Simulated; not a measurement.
# CH2Ge+ (doublet): inputs that go wrong, part 2 of 2

Gaussian basis; the settings change from run to run. The steps go on from the part before.

## (4) Attempt 3

in.yaml

```yaml
crystal:
  periodic: [false, false, false]
  atoms:
    - {symbol: Ge, position_ang: [0.000000, 0.000000, 0.443741]}
    - {symbol: C, position_ang: [0.000000, 0.000000, -3.017061]}
    - {symbol: H, position_ang: [0.000000, 2.443484, 1.986024]}
    - {symbol: H, position_ang: [0.000000, -2.443484, 1.986024]}
basis:
  gaussian: {orbitals: 6-31G, point_charges: [{charge: -1.00, position_ang: [3.825, 0.132, -0.963]}]}
total_charge: 1
magnetization: {spin_polarized: false, initial_magnetization: 1}
hamiltonian: {xc: {name: PBE}}
correlation: {method: bccd, electrons: valence}
accuracy: high
output: {forces: true}
```

Run with:

```console
$ dft run in.yaml --threads 1 --pin off --events-out ev --progress --plain --max-ram 2393MiB
```

What it wrote:

```text
Functional definition: PBE
  name "PBE"
  cite "Perdew, Burke & Ernzerhof, Phys. Rev. Lett. 77, 3865 (1996) doi:10.1103/PhysRevLett.77.3865"
  parent pbe
  parameter kappa = 0.804
  parameter beta = 0.06672455060314922
  exchange = pbe_x(kappa = kappa, mu = beta*pi^2/3)
  correlation = pbe_c(beta = beta)
711 factors; integrals over basis functions are off by at most 6.9e-9 eV
mean field evaluation 1: about -57464.9179 eV, gradient 1.0e2 eV
mean field evaluation 2: about -57464.9113 eV, gradient 1.0e2 eV
mean field evaluation 4: about -57335.4889 eV, gradient 1.7e2 eV
mean field evaluation 8: about -57549.1189 eV, gradient 1.8e0 eV
mean field evaluation 16: about -57549.2600 eV, gradient 2.7e-1 eV
mean field evaluation 32: about -57518.8481 eV, gradient 7.0e1 eV
mean field evaluation 64: about -57549.0240 eV, gradient 2.9e0 eV
mean field evaluation 96: about -57547.3172 eV, gradient 8.2e0 eV
mean field evaluation 128: about -57549.2608 eV, gradient 2.5e-2 eV
mean field evaluation 160: about -57549.2596 eV, gradient 3.3e-1 eV
mean field evaluation 192: about -57543.9519 eV, gradient 1.3e1 eV
mean field -57549.26087406 eV, -2114.8963288315 hartree, gradient 6.1e-8 eV, S^2 0.750000; 8 other end points of the search recorded, 0 dependent functions left out
mean field evaluation 224: about -57508.0651 eV, gradient 4.7e0 eV
unrestricted determinant -57511.65795889 eV, -2113.5144471872 hartree, S^2 2.6058
10 core orbitals not correlated: weight in the atoms' cores, before any rotation towards them, 1.000 or more for the frozen orbitals, at most 0.000 for the correlated occupied ones
reference -57505.90222990 eV, -2113.3029280483 hartree; 10, 9 occupied and 22, 23 virtual orbitals, 711 factors
second order -9.82132938 eV of doubles, -0.82650675 eV of singles
cycle   1  -9.16054417 eV  change    -1.0e0 eV  update   1.9e-1
cycle   2  -10.02897501 eV  change   -8.7e-1 eV  update   1.2e-1
cycle   3  -10.49336041 eV  change   -4.6e-1 eV  update   9.2e-2
cycle   4  -10.84535774 eV  change   -3.5e-1 eV  update   7.6e-2
cycle   5  -11.09722841 eV  change   -2.5e-1 eV  update   7.0e-2
cycle   6  -11.31528218 eV  change   -2.2e-1 eV  update   7.0e-2
cycle   7  -11.50265904 eV  change   -1.9e-1 eV  update   7.2e-2
cycle   8  -11.67565799 eV  change   -1.7e-1 eV  update   7.5e-2
cycle   9  -11.82883393 eV  change   -1.5e-1 eV  update   7.7e-2
cycle  10  -11.96272101 eV  change   -1.3e-1 eV  update   7.7e-2
cycle  11  -12.07318486 eV  change   -1.1e-1 eV  update   7.5e-2
cycle  12  -12.16125979 eV  change   -8.8e-2 eV  update   7.1e-2
cycle  13  -12.22870549 eV  change   -6.7e-2 eV  update   6.6e-2
cycle  14  -12.27940338 eV  change   -5.1e-2 eV  update   6.0e-2
cycle  15  -12.31712819 eV  change   -3.8e-2 eV  update   5.4e-2
cycle  16  -12.52811969 eV  change   -2.1e-1 eV  update   4.9e-2
cycle  17  -12.54144155 eV  change   -1.3e-2 eV  update   3.5e-2
cycle  18  -12.49564292 eV  change    4.6e-2 eV  update   4.4e-2
cycle  19  -12.50884074 eV  change   -1.3e-2 eV  update   1.9e-2
cycle  20  -12.51817761 eV  change   -9.3e-3 eV  update   2.0e-2
cycle  21  -12.50800195 eV  change    1.0e-2 eV  update   1.8e-2
cycle  22  -12.49267893 eV  change    1.5e-2 eV  update   1.2e-2
cycle  23  -12.49616097 eV  change   -3.5e-3 eV  update   6.5e-3
cycle  24  -12.49605421 eV  change    1.1e-4 eV  update   6.0e-3
cycle  25  -12.49231782 eV  change    3.7e-3 eV  update   5.0e-3
cycle  26  -12.49088785 eV  change    1.4e-3 eV  update   3.7e-3
cycle  27  -12.48807632 eV  change    2.8e-3 eV  update   2.9e-3
cycle  28  -12.48653144 eV  change    1.5e-3 eV  update   2.2e-3
cycle  29  -12.48609704 eV  change    4.3e-4 eV  update   1.9e-3
cycle  30  -12.48641445 eV  change   -3.2e-4 eV  update   1.7e-3
cycle  31  -12.48703191 eV  change   -6.2e-4 eV  update   1.5e-3
cycle  32  -12.48692830 eV  change    1.0e-4 eV  update   1.3e-3
cycle  33  -12.48644400 eV  change    4.8e-4 eV  update   1.0e-3
cycle  34  -12.48601253 eV  change    4.3e-4 eV  update   8.1e-4
cycle  35  -12.48596867 eV  change    4.4e-5 eV  update   6.5e-4
cycle  36  -12.48615368 eV  change   -1.9e-4 eV  update   5.1e-4
cycle  37  -12.48626018 eV  change   -1.1e-4 eV  update   4.1e-4
cycle  38  -12.48630272 eV  change   -4.3e-5 eV  update   3.1e-4
cycle  39  -12.48628566 eV  change    1.7e-5 eV  update   2.2e-4
cycle  40  -12.48635638 eV  change   -7.1e-5 eV  update   1.7e-4
cycle  41  -12.48649427 eV  change   -1.4e-4 eV  update   1.3e-4
cycle  42  -12.48658361 eV  change   -8.9e-5 eV  update   9.9e-5
cycle  43  -12.48665189 eV  change   -6.8e-5 eV  update   8.2e-5
cycle  44  -12.48667519 eV  change   -2.3e-5 eV  update   7.1e-5
cycle  45  -12.48667268 eV  change    2.5e-6 eV  update   6.4e-5
cycle  46  -12.48668060 eV  change   -7.9e-6 eV  update   6.0e-5
cycle  47  -12.48670554 eV  change   -2.5e-5 eV  update   5.8e-5
cycle  48  -12.48673795 eV  change   -3.2e-5 eV  update   5.5e-5
cycle  49  -12.48678229 eV  change   -4.4e-5 eV  update   5.2e-5
cycle  50  -12.48680891 eV  change   -2.7e-5 eV  update   4.9e-5
cycle  51  -12.48681927 eV  change   -1.0e-5 eV  update   4.6e-5
cycle  52  -12.48682361 eV  change   -4.3e-6 eV  update   4.5e-5
cycle  53  -12.48682358 eV  change    2.7e-8 eV  update   4.4e-5
cycle  54  -12.48682558 eV  change   -2.0e-6 eV  update   4.4e-5
cycle  55  -12.48682747 eV  change   -1.9e-6 eV  update   4.3e-5
cycle  56  -12.48682851 eV  change   -1.0e-6 eV  update   4.3e-5
cycle  57  -12.48682803 eV  change    4.9e-7 eV  update   4.3e-5
cycle  58  -12.48682649 eV  change    1.5e-6 eV  update   4.3e-5
cycle  59  -12.48682541 eV  change    1.1e-6 eV  update   4.2e-5
cycle  60  -12.48682522 eV  change    1.9e-7 eV  update   4.2e-5
cycle  61  -12.48682559 eV  change   -3.7e-7 eV  update   4.2e-5
cycle  62  -12.48682542 eV  change    1.8e-7 eV  update   4.2e-5
cycle  63  -12.48682447 eV  change    9.5e-7 eV  update   4.2e-5
cycle  64  -12.48682281 eV  change    1.7e-6 eV  update   4.2e-5
cycle  65  -12.48682161 eV  change    1.2e-6 eV  update   4.2e-5
cycle  66  -12.48682115 eV  change    4.6e-7 eV  update   4.2e-5
cycle  67  -12.48682165 eV  change   -5.0e-7 eV  update   4.2e-5
cycle  68  -12.48682248 eV  change   -8.3e-7 eV  update   4.2e-5
cycle  69  -12.48682360 eV  change   -1.1e-6 eV  update   4.2e-5
cycle  70  -12.48682477 eV  change   -1.2e-6 eV  update   4.2e-5
cycle  71  -12.48682601 eV  change   -1.2e-6 eV  update   4.2e-5
cycle  72  -12.48682753 eV  change   -1.5e-6 eV  update   4.1e-5
cycle  73  -12.48682902 eV  change   -1.5e-6 eV  update   4.1e-5
cycle  74  -12.48683053 eV  change   -1.5e-6 eV  update   4.1e-5
cycle  75  -12.48683138 eV  change   -8.6e-7 eV  update   4.1e-5
cycle  76  -12.48683200 eV  change   -6.2e-7 eV  update   4.1e-5
cycle  77  -12.48683218 eV  change   -1.8e-7 eV  update   4.1e-5
cycle  78  -12.48683237 eV  change   -1.9e-7 eV  update   4.1e-5
cycle  79  -12.48683222 eV  change    1.5e-7 eV  update   4.1e-5
cycle  80  -12.48683044 eV  change    1.8e-6 eV  update   4.1e-5
cycle  81  -12.48682744 eV  change    3.0e-6 eV  update   4.1e-5
cycle  82  -12.48682142 eV  change    6.0e-6 eV  update   4.1e-5
cycle  83  -12.48681628 eV  change    5.1e-6 eV  update   4.1e-5
cycle  84  -12.48680921 eV  change    7.1e-6 eV  update   4.1e-5
cycle  85  -12.48680289 eV  change    6.3e-6 eV  update   4.0e-5
cycle  86  -12.48679828 eV  change    4.6e-6 eV  update   4.0e-5
cycle  87  -12.48679289 eV  change    5.4e-6 eV  update   4.0e-5
cycle  88  -12.48678823 eV  change    4.7e-6 eV  update   4.0e-5
cycle  89  -12.48677631 eV  change    1.2e-5 eV  update   4.0e-5
cycle  90  -12.48677127 eV  change    5.0e-6 eV  update   4.0e-5
cycle  91  -12.48676188 eV  change    9.4e-6 eV  update   4.0e-5
cycle  92  -12.48674927 eV  change    1.3e-5 eV  update   3.9e-5
cycle  93  -12.48672601 eV  change    2.3e-5 eV  update   3.9e-5
cycle  94  -12.48673531 eV  change   -9.3e-6 eV  update   3.9e-5
cycle  95  -12.48683281 eV  change   -9.8e-5 eV  update   3.9e-5
cycle  96  -12.48677960 eV  change    5.3e-5 eV  update   5.4e-5
cycle  97  -12.48669765 eV  change    8.2e-5 eV  update   4.6e-5
cycle  98  -12.48672039 eV  change   -2.3e-5 eV  update   3.8e-5
cycle  99  -12.48667486 eV  change    4.6e-5 eV  update   3.9e-5
cycle 100  -12.48676975 eV  change   -9.5e-5 eV  update   3.7e-5
cycle 101  -12.48665787 eV  change    1.1e-4 eV  update   4.9e-5
cycle 102  -12.48680671 eV  change   -1.5e-4 eV  update   3.6e-5
cycle 103  -12.48662072 eV  change    1.9e-4 eV  update   7.0e-5
cycle 104  -12.48665249 eV  change   -3.2e-5 eV  update   3.6e-5
cycle 105  -12.48662014 eV  change    3.2e-5 eV  update   4.4e-5
cycle 106  -12.48618367 eV  change    4.4e-4 eV  update   4.3e-5
cycle 107  -12.48657278 eV  change   -3.9e-4 eV  update   8.6e-5
cycle 108  -12.48656691 eV  change    5.9e-6 eV  update   5.9e-5
cycle 109  -12.48597877 eV  change    5.9e-4 eV  update   8.0e-5
cycle 110  -12.48641995 eV  change   -4.4e-4 eV  update   5.5e-5
cycle 111  -12.48592286 eV  change    5.0e-4 eV  update   9.6e-5
cycle 112  -12.48575272 eV  change    1.7e-4 eV  update   3.4e-5
cycle 113  -12.48603245 eV  change   -2.8e-4 eV  update   6.6e-5
cycle 114  -12.48585629 eV  change    1.8e-4 eV  update   1.8e-5
cycle 115  -12.48606458 eV  change   -2.1e-4 eV  update   3.6e-5
cycle 116  -12.48601816 eV  change    4.6e-5 eV  update   3.0e-5
cycle 117  -12.48591496 eV  change    1.0e-4 eV  update   2.4e-5
cycle 118  -12.48591357 eV  change    1.4e-6 eV  update   1.0e-5
cycle 119  -12.48584141 eV  change    7.2e-5 eV  update   1.4e-5
cycle 120  -12.48582925 eV  change    1.2e-5 eV  update   7.0e-6
cycle 121  -12.48583368 eV  change   -4.4e-6 eV  update   6.3e-6
cycle 122  -12.48583323 eV  change    4.6e-7 eV  update   5.4e-6
cycle 123  -12.48584548 eV  change   -1.2e-5 eV  update   4.6e-6
cycle 124  -12.48585223 eV  change   -6.7e-6 eV  update   4.1e-6
cycle 125  -12.48585397 eV  change   -1.7e-6 eV  update   3.7e-6
cycle 126  -12.48585022 eV  change    3.8e-6 eV  update   3.5e-6
cycle 127  -12.48584868 eV  change    1.5e-6 eV  update   3.2e-6
cycle 128  -12.48584736 eV  change    1.3e-6 eV  update   3.0e-6
cycle 129  -12.48584627 eV  change    1.1e-6 eV  update   2.8e-6
cycle 130  -12.48584440 eV  change    1.9e-6 eV  update   2.8e-6
cycle 131  -12.48584120 eV  change    3.2e-6 eV  update   2.7e-6
cycle 132  -12.48583988 eV  change    1.3e-6 eV  update   2.6e-6
cycle 133  -12.48583887 eV  change    1.0e-6 eV  update   2.6e-6
cycle 134  -12.48583873 eV  change    1.4e-7 eV  update   2.6e-6
cycle 135  -12.48583890 eV  change   -1.7e-7 eV  update   2.6e-6
cycle 136  -12.48583927 eV  change   -3.8e-7 eV  update   2.6e-6
cycle 137  -12.48583992 eV  change   -6.4e-7 eV  update   2.5e-6
cycle 138  -12.48584118 eV  change   -1.3e-6 eV  update   2.5e-6
cycle 139  -12.48584414 eV  change   -3.0e-6 eV  update   2.3e-6
cycle 140  -12.48584612 eV  change   -2.0e-6 eV  update   2.0e-6
cycle 141  -12.48584663 eV  change   -5.1e-7 eV  update   1.8e-6
cycle 142  -12.48584601 eV  change    6.2e-7 eV  update   1.6e-6
cycle 143  -12.48584523 eV  change    7.8e-7 eV  update   1.4e-6
cycle 144  -12.48584354 eV  change    1.7e-6 eV  update   1.3e-6
cycle 145  -12.48584163 eV  change    1.9e-6 eV  update   1.1e-6
cycle 146  -12.48584015 eV  change    1.5e-6 eV  update   1.0e-6
cycle 147  -12.48583918 eV  change    9.7e-7 eV  update   9.2e-7
cycle 148  -12.48583830 eV  change    8.8e-7 eV  update   8.7e-7
cycle 149  -12.48583738 eV  change    9.2e-7 eV  update   8.4e-7
cycle 150  -12.48583643 eV  change    9.5e-7 eV  update   7.9e-7
cycle 151  -12.48583542 eV  change    1.0e-6 eV  update   7.5e-7
cycle 152  -12.48583468 eV  change    7.4e-7 eV  update   6.9e-7
cycle 153  -12.48583413 eV  change    5.5e-7 eV  update   6.4e-7
cycle 154  -12.48583363 eV  change    5.0e-7 eV  update   6.1e-7
cycle 155  -12.48583327 eV  change    3.6e-7 eV  update   5.8e-7
cycle 156  -12.48583324 eV  change    3.7e-8 eV  update   5.5e-7
cycle 157  -12.48583324 eV  change   -2.4e-9 eV  update   5.4e-7
cycle 158  -12.48583336 eV  change   -1.2e-7 eV  update   5.3e-7
cycle 159  -12.48583333 eV  change    3.0e-8 eV  update   5.1e-7
cycle 160  -12.48583314 eV  change    1.9e-7 eV  update   4.8e-7
cycle 161  -12.48583284 eV  change    3.0e-7 eV  update   4.5e-7
cycle 162  -12.48583247 eV  change    3.8e-7 eV  update   4.3e-7
cycle 163  -12.48583212 eV  change    3.5e-7 eV  update   4.0e-7
cycle 164  -12.48583176 eV  change    3.6e-7 eV  update   3.8e-7
cycle 165  -12.48583146 eV  change    3.0e-7 eV  update   3.5e-7
cycle 166  -12.48583120 eV  change    2.6e-7 eV  update   3.3e-7
cycle 167  -12.48583096 eV  change    2.4e-7 eV  update   3.1e-7
cycle 168  -12.48583064 eV  change    3.3e-7 eV  update   2.9e-7
cycle 169  -12.48583041 eV  change    2.3e-7 eV  update   2.7e-7
cycle 170  -12.48583031 eV  change    1.0e-7 eV  update   2.6e-7
cycle 171  -12.48583024 eV  change    7.5e-8 eV  update   2.5e-7
cycle 172  -12.48583015 eV  change    8.2e-8 eV  update   2.4e-7
cycle 173  -12.48583002 eV  change    1.3e-7 eV  update   2.3e-7
cycle 174  -12.48582985 eV  change    1.7e-7 eV  update   2.2e-7
cycle 175  -12.48582965 eV  change    2.0e-7 eV  update   2.0e-7
cycle 176  -12.48582948 eV  change    1.7e-7 eV  update   1.9e-7
cycle 177  -12.48582936 eV  change    1.1e-7 eV  update   1.8e-7
cycle 178  -12.48582928 eV  change    8.7e-8 eV  update   1.8e-7
cycle 179  -12.48582922 eV  change    5.5e-8 eV  update   1.7e-7
cycle 180  -12.48582919 eV  change    3.2e-8 eV  update   1.7e-7
cycle 181  -12.48582915 eV  change    4.3e-8 eV  update   1.7e-7
cycle 182  -12.48582907 eV  change    7.5e-8 eV  update   1.6e-7
cycle 183  -12.48582901 eV  change    6.4e-8 eV  update   1.6e-7
cycle 184  -12.48582895 eV  change    6.0e-8 eV  update   1.6e-7
cycle 185  -12.48582891 eV  change    3.8e-8 eV  update   1.6e-7
cycle 186  -12.48582889 eV  change    2.1e-8 eV  update   1.5e-7
cycle 187  -12.48582887 eV  change    2.1e-8 eV  update   1.5e-7
cycle 188  -12.48582884 eV  change    3.0e-8 eV  update   1.5e-7
cycle 189  -12.48582879 eV  change    4.6e-8 eV  update   1.5e-7
cycle 190  -12.48582875 eV  change    3.9e-8 eV  update   1.5e-7
cycle 191  -12.48582872 eV  change    2.9e-8 eV  update   1.4e-7
cycle 192  -12.48582869 eV  change    3.6e-8 eV  update   1.4e-7
cycle 193  -12.48582865 eV  change    3.3e-8 eV  update   1.4e-7
cycle 194  -12.48582861 eV  change    4.6e-8 eV  update   1.4e-7
cycle 195  -12.48582854 eV  change    6.2e-8 eV  update   1.4e-7
cycle 196  -12.48582846 eV  change    8.0e-8 eV  update   1.3e-7
cycle 197  -12.48582837 eV  change    9.4e-8 eV  update   1.3e-7
cycle 198  -12.48582828 eV  change    8.7e-8 eV  update   1.2e-7
cycle 199  -12.48582821 eV  change    7.5e-8 eV  update   1.2e-7
cycle 200  -12.48582816 eV  change    4.6e-8 eV  update   1.2e-7
cycle 201  -12.48582812 eV  change    4.5e-8 eV  update   1.1e-7
cycle 202  -12.48582804 eV  change    8.2e-8 eV  update   1.1e-7
cycle 203  -12.48582794 eV  change    1.0e-7 eV  update   1.1e-7
cycle 204  -12.48582784 eV  change    9.3e-8 eV  update   1.0e-7
cycle 205  -12.48582776 eV  change    7.7e-8 eV  update   9.7e-8
cycle 206  -12.48582772 eV  change    4.9e-8 eV  update   9.4e-8
cycle 207  -12.48582768 eV  change    3.8e-8 eV  update   9.1e-8
cycle 208  -12.48582764 eV  change    3.4e-8 eV  update   8.8e-8
cycle 209  -12.48582761 eV  change    3.6e-8 eV  update   8.6e-8
cycle 210  -12.48582758 eV  change    2.9e-8 eV  update   8.5e-8
cycle 211  -12.48582755 eV  change    2.5e-8 eV  update   8.3e-8
cycle 212  -12.48582752 eV  change    3.0e-8 eV  update   8.2e-8
cycle 213  -12.48582749 eV  change    2.9e-8 eV  update   7.9e-8
cycle 214  -12.48582747 eV  change    2.5e-8 eV  update   7.7e-8
cycle 215  -12.48582745 eV  change    2.3e-8 eV  update   7.6e-8
cycle 216  -12.48582742 eV  change    2.2e-8 eV  update   7.4e-8
cycle 217  -12.48582741 eV  change    1.8e-8 eV  update   7.3e-8
cycle 218  -12.48582739 eV  change    1.2e-8 eV  update   7.2e-8
cycle 219  -12.48582739 eV  change    6.6e-9 eV  update   7.1e-8
cycle 220  -12.48582738 eV  change    3.5e-9 eV  update   7.0e-8
cycle 221  -12.48582738 eV  change    6.4e-9 eV  update   7.0e-8
cycle 222  -12.48582736 eV  change    1.7e-8 eV  update   6.9e-8
cycle 223  -12.48582734 eV  change    2.4e-8 eV  update   6.8e-8
cycle 224  -12.48582731 eV  change    2.2e-8 eV  update   6.6e-8
cycle 225  -12.48582730 eV  change    1.7e-8 eV  update   6.5e-8
cycle 226  -12.48582728 eV  change    1.3e-8 eV  update   6.4e-8
cycle 227  -12.48582727 eV  change    1.2e-8 eV  update   6.4e-8
cycle 228  -12.48582726 eV  change    1.5e-8 eV  update   6.3e-8
cycle 229  -12.48582724 eV  change    2.2e-8 eV  update   6.2e-8
cycle 230  -12.48582721 eV  change    2.3e-8 eV  update   6.1e-8
cycle 231  -12.48582719 eV  change    2.7e-8 eV  update   6.1e-8
cycle 232  -12.48582715 eV  change    3.7e-8 eV  update   6.0e-8
cycle 233  -12.48582712 eV  change    3.1e-8 eV  update   5.8e-8
cycle 234  -12.48582709 eV  change    2.9e-8 eV  update   5.7e-8
cycle 235  -12.48582706 eV  change    2.8e-8 eV  update   5.5e-8
cycle 236  -12.48582703 eV  change    3.5e-8 eV  update   5.4e-8
cycle 237  -12.48582699 eV  change    3.8e-8 eV  update   5.3e-8
cycle 238  -12.48582696 eV  change    2.8e-8 eV  update   5.1e-8
cycle 239  -12.48582694 eV  change    2.3e-8 eV  update   5.0e-8
cycle 240  -12.48582692 eV  change    1.4e-8 eV  update   4.8e-8
cycle 241  -12.48582691 eV  change    1.7e-8 eV  update   4.7e-8
cycle 242  -12.48582688 eV  change    3.0e-8 eV  update   4.5e-8
cycle 243  -12.48582684 eV  change    3.2e-8 eV  update   4.3e-8
cycle 244  -12.48582682 eV  change    2.7e-8 eV  update   4.2e-8
cycle 245  -12.48582679 eV  change    2.2e-8 eV  update   4.1e-8
cycle 246  -12.48582678 eV  change    1.8e-8 eV  update   3.9e-8
cycle 247  -12.48582676 eV  change    1.5e-8 eV  update   3.8e-8
cycle 248  -12.48582675 eV  change    1.6e-8 eV  update   3.6e-8
cycle 249  -12.48582673 eV  change    2.0e-8 eV  update   3.5e-8
cycle 250  -12.48582671 eV  change    1.6e-8 eV  update   3.5e-8
cycle 251  -12.48582670 eV  change    1.3e-8 eV  update   3.4e-8
cycle 252  -12.48582669 eV  change    1.1e-8 eV  update   3.3e-8
cycle 253  -12.48582668 eV  change    4.7e-9 eV  update   3.3e-8
cycle 254  -12.48582668 eV  change    4.7e-9 eV  update   3.2e-8
cycle 255  -12.48582667 eV  change    6.1e-9 eV  update   3.1e-8
cycle 256  -12.48582666 eV  change    9.2e-9 eV  update   3.1e-8
cycle 257  -12.48582665 eV  change    8.5e-9 eV  update   3.1e-8
cycle 258  -12.48582665 eV  change    3.5e-9 eV  update   3.0e-8
cycle 259  -12.48582665 eV  change   8.2e-10 eV  update   3.0e-8
cycle 260  -12.48582665 eV  change  -2.4e-10 eV  update   3.0e-8
cycle 261  -12.48582665 eV  change    1.0e-9 eV  update   3.0e-8
cycle 262  -12.48582664 eV  change    5.7e-9 eV  update   2.9e-8
cycle 263  -12.48582663 eV  change    8.9e-9 eV  update   2.9e-8
cycle 264  -12.48582662 eV  change    8.2e-9 eV  update   2.9e-8
cycle 265  -12.48582662 eV  change    6.0e-9 eV  update   2.9e-8
cycle 266  -12.48582662 eV  change    3.5e-9 eV  update   2.8e-8
cycle 267  -12.48582661 eV  change    1.4e-9 eV  update   2.8e-8
cycle 268  -12.48582661 eV  change    3.3e-9 eV  update   2.8e-8
cycle 269  -12.48582660 eV  change    7.4e-9 eV  update   2.8e-8
cycle 270  -12.48582659 eV  change    1.0e-8 eV  update   2.7e-8
cycle 271  -12.48582658 eV  change    1.1e-8 eV  update   2.7e-8
cycle 272  -12.48582657 eV  change    8.9e-9 eV  update   2.7e-8
cycle 273  -12.48582657 eV  change    4.9e-9 eV  update   2.6e-8
cycle 274  -12.48582656 eV  change    6.5e-9 eV  update   2.6e-8
cycle 275  -12.48582655 eV  change    1.0e-8 eV  update   2.5e-8
cycle 276  -12.48582654 eV  change    1.6e-8 eV  update   2.5e-8
cycle 277  -12.48582652 eV  change    1.7e-8 eV  update   2.4e-8
cycle 278  -12.48582651 eV  change    1.3e-8 eV  update   2.4e-8
cycle 279  -12.48582649 eV  change    1.1e-8 eV  update   2.3e-8
cycle 280  -12.48582649 eV  change    8.1e-9 eV  update   2.3e-8
cycle 281  -12.48582648 eV  change    8.7e-9 eV  update   2.2e-8
cycle 282  -12.48582646 eV  change    1.4e-8 eV  update   2.2e-8
cycle 283  -12.48582645 eV  change    1.7e-8 eV  update   2.1e-8
cycle 284  -12.48582643 eV  change    1.4e-8 eV  update   2.1e-8
cycle 285  -12.48582642 eV  change    1.2e-8 eV  update   2.0e-8
cycle 286  -12.48582641 eV  change    9.1e-9 eV  update   1.9e-8
cycle 287  -12.48582641 eV  change    4.8e-9 eV  update   1.9e-8
cycle 288  -12.48582640 eV  change    4.9e-9 eV  update   1.8e-8
cycle 289  -12.48582640 eV  change    6.3e-9 eV  update   1.8e-8
cycle 290  -12.48582639 eV  change    7.1e-9 eV  update   1.7e-8
cycle 291  -12.48582638 eV  change    6.5e-9 eV  update   1.7e-8
cycle 292  -12.48582638 eV  change    4.6e-9 eV  update   1.7e-8
cycle 293  -12.48582637 eV  change    3.2e-9 eV  update   1.6e-8
cycle 294  -12.48582637 eV  change    3.6e-9 eV  update   1.6e-8
cycle 295  -12.48582636 eV  change    5.8e-9 eV  update   1.5e-8
cycle 296  -12.48582636 eV  change    8.6e-9 eV  update   1.5e-8
cycle 297  -12.48582635 eV  change    8.4e-9 eV  update   1.5e-8
cycle 298  -12.48582634 eV  change    5.7e-9 eV  update   1.4e-8
cycle 299  -12.48582634 eV  change    3.6e-9 eV  update   1.4e-8
Error: not converged in 300 cycles: update norm 1.387e-8, energy change 2.299e-9 eV, smallest ratio of the change in the update to the step in singles and doubles: 2.1e-3
```

Run time: 31 s. Hardware: 1 thread of Intel Xeon Platinum 8488C, shared host.

Diagnosis: The run did not converge. The coordinates are scaled by the bohr-ångström factor. The shortest distance is 2.89 Å, against 1.53 Å in the geometry of step 1. Fix: restore the coordinates in ångström.

## (5) How the runs ended

The summary covers parts 1 to 2.

```tsv
attempt	level	ended	cause	time
1	CASSCF(3,3)/STO-3G	stopped by an error	the symmetry label isn't in the molecule's group	0.84 s
2	MRCISD+Q(relaxed)(7,5)/6-31G	converged	one atom lies on top of another	3.2 s
3	BCCD/6-31G	not converged	the coordinates are scaled by the bohr-ångström factor	31 s
```

1 stopped by an error, 1 converged, 1 not converged. The input that converges on a wrong geometry or spin is the dangerous one: no error points at it, so geometry and ⟨S²⟩ have to be checked.
